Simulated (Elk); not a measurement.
Wanted: the native input for an Elk 11.2.3 (patched build) run.

```yaml
Task: band structure
Functional: PBEsol
Potentials_or_basis: APW+lo
rgkmax: 8
k_mesh: 7 × 7 × 7
Occupations: fermi-dirac, width 0.05 eV
Spin: no spin polarisation
Band_path: G-L-B1
tasks: "[0, 21]"
Muffin-tin_radii: Pb 2.8, Te 2.6, Se 2.4 bohr
gmaxvr: 14
lmaxapw: 10
lmaxo: 10
nrmtscf: 1.5
nempty: 8
epspot: 1e-06
epsengy: 1e-05
maxscl: 120
tforce: yes
```

TePb2Se:

```xyz
4
Lattice="2.2471 1.2974 7.3350 -2.2471 1.2974 7.3350 0.0000 -2.5947 7.3350" Properties=species:S:1:pos:R:3 pbc="T T T"
Pb    0.0000    0.0000    5.6179
Pb    0.0000    0.0000   16.3871
Te    0.0000    0.0000   11.0025
Se    0.0000    0.0000    0.0000
```

The cell comes from a database or a generator and needn't be the stable form of this composition.

One way to write it, as run:

elk.in

```
tasks
  0
  21

xctype
  22

rgkmax
  8.0

gmaxvr
  14.0

lmaxapw
  10

lmaxo
  10

nrmtscf
  1.5

nempty
  8

epspot
  1e-06

epsengy
  1e-05

maxscl
  120

stype
  3

swidth
  0.001837466

tforce
  .true.

plot1d
  3 80
  0.0 0.0 0.0
  0.5 0.0 0.0
  0.5 0.1875227195 -0.1875227195

sppath
  './'

avec
  4.24640185632 2.45166125481 13.86113442713
  -4.24640185632 2.45166125481 13.86113442713
  0.00000000000 -4.90332250962 13.86113442713

atoms
  3
  'Pb.in'
  2
  0.2553026300 0.2553026300 0.2553026300   0.000 0.000 0.000
  0.7446973700 0.7446973700 0.7446973700   0.000 0.000 0.000
  'Te.in'
  1
  0.5000000000 0.5000000000 0.5000000000   0.000 0.000 0.000
  'Se.in'
  1
  0.0000000000 0.0000000000 0.0000000000   0.000 0.000 0.000

ngridk
  7 7 7
```

Pb.in

```
 'Pb'                                       : spsymb
 'lead'                                     : spname
  -82.0000                                  : spzn
   377702.4943                              : spmass
  0.220863E-06    2.8000    53.2955    700    : rminsp, rmt, rmaxsp, nrmt
  24                                        : nstsp
   1   0   1   2.00000  T                   : nsp, lsp, ksp, occsp, spcore
   2   0   1   2.00000  T
   2   1   1   2.00000  T
   2   1   2   4.00000  T
   3   0   1   2.00000  T
   3   1   1   2.00000  T
   3   1   2   4.00000  T
   3   2   2   4.00000  T
   3   2   3   6.00000  T
   4   0   1   2.00000  T
   4   1   1   2.00000  T
   4   1   2   4.00000  T
   4   2   2   4.00000  T
   4   2   3   6.00000  T
   4   3   3   6.00000  T
   4   3   4   8.00000  T
   5   0   1   2.00000  T
   5   1   1   2.00000  T
   5   1   2   4.00000  T
   5   2   2   4.00000  F
   5   2   3   6.00000  F
   6   0   1   2.00000  F
   6   1   1   1.00000  F
   6   1   2   1.00000  F
   1                                        : apword
    0.1500   0  F                           : apwe0, apwdm, apwve
   0                                        : nlx
   5                                        : nlorb
   0   2                                    : lorbl, lorbord
    0.1500   0  F                           : lorbe0, lorbdm, lorbve
    0.1500   1  F
   1   2                                    : lorbl, lorbord
    0.1500   0  F                           : lorbe0, lorbdm, lorbve
    0.1500   1  F
   2   2                                    : lorbl, lorbord
    0.1500   0  F                           : lorbe0, lorbdm, lorbve
    0.1500   1  F
   2   2                                    : lorbl, lorbord
    0.1500   0  F                           : lorbe0, lorbdm, lorbve
   -0.7322   0  T
   0   2                                    : lorbl, lorbord
    0.1500   0  F                           : lorbe0, lorbdm, lorbve
   -0.4439   0  T
```

Te.in

```
 'Te'                                       : spsymb
 'tellurium'                                : spname
  -52.0000                                  : spzn
   232600.5708                              : spmass
  0.277350E-06    2.6000    40.9670    600    : rminsp, rmt, rmaxsp, nrmt
  17                                        : nstsp
   1   0   1   2.00000  T                   : nsp, lsp, ksp, occsp, spcore
   2   0   1   2.00000  T
   2   1   1   2.00000  T
   2   1   2   4.00000  T
   3   0   1   2.00000  T
   3   1   1   2.00000  T
   3   1   2   4.00000  T
   3   2   2   4.00000  T
   3   2   3   6.00000  T
   4   0   1   2.00000  T
   4   1   1   2.00000  T
   4   1   2   4.00000  T
   4   2   2   4.00000  F
   4   2   3   6.00000  F
   5   0   1   2.00000  F
   5   1   1   2.00000  F
   5   1   2   2.00000  F
   1                                        : apword
    0.1500   0  F                           : apwe0, apwdm, apwve
   0                                        : nlx
   5                                        : nlorb
   0   2                                    : lorbl, lorbord
    0.1500   0  F                           : lorbe0, lorbdm, lorbve
    0.1500   1  F
   1   2                                    : lorbl, lorbord
    0.1500   0  F                           : lorbe0, lorbdm, lorbve
    0.1500   1  F
   2   2                                    : lorbl, lorbord
    0.1500   0  F                           : lorbe0, lorbdm, lorbve
    0.1500   1  F
   2   2                                    : lorbl, lorbord
    0.1500   0  F                           : lorbe0, lorbdm, lorbve
   -1.5022   0  T
   0   2                                    : lorbl, lorbord
    0.1500   0  F                           : lorbe0, lorbdm, lorbve
   -0.5594   0  T
```

Se.in

```
 'Se'                                       : spsymb
 'selenium'                                 : spname
  -34.0000                                  : spzn
   143935.2749                              : spmass
  0.342997E-06    2.4000    37.1314    500    : rminsp, rmt, rmaxsp, nrmt
  12                                        : nstsp
   1   0   1   2.00000  T                   : nsp, lsp, ksp, occsp, spcore
   2   0   1   2.00000  T
   2   1   1   2.00000  T
   2   1   2   4.00000  T
   3   0   1   2.00000  T
   3   1   1   2.00000  T
   3   1   2   4.00000  T
   3   2   2   4.00000  F
   3   2   3   6.00000  F
   4   0   1   2.00000  F
   4   1   1   2.00000  F
   4   1   2   2.00000  F
   1                                        : apword
    0.1500   0  F                           : apwe0, apwdm, apwve
   0                                        : nlx
   5                                        : nlorb
   0   2                                    : lorbl, lorbord
    0.1500   0  F                           : lorbe0, lorbdm, lorbve
    0.1500   1  F
   1   2                                    : lorbl, lorbord
    0.1500   0  F                           : lorbe0, lorbdm, lorbve
    0.1500   1  F
   2   2                                    : lorbl, lorbord
    0.1500   0  F                           : lorbe0, lorbdm, lorbve
    0.1500   1  F
   2   2                                    : lorbl, lorbord
    0.1500   0  F                           : lorbe0, lorbdm, lorbve
   -1.9444   0  T
   0   2                                    : lorbl, lorbord
    0.1500   0  F                           : lorbe0, lorbdm, lorbve
   -0.6402   0  T
```

Potentials or basis: APW+lo.

Launch:

```bash
$ OMP_NUM_THREADS=4 elk
```

It gave:

| Property | Result |
| --- | --- |
| Largest force | 0.027 eV/Å |
| Band gap on the k mesh | 0.57 eV, direct |
| Band gap along the path | 0.57 eV, direct |

Caveat: spin-orbit coupling is left out, which as a rule narrows the gap of such compounds by several tenths of an eV; forces at this basis size can be off by some per cent; some core charge leaks from the spheres.

It took 76 s on 4 threads of Arm Neoverse V2 (shared host), peak memory 0.55 GiB.
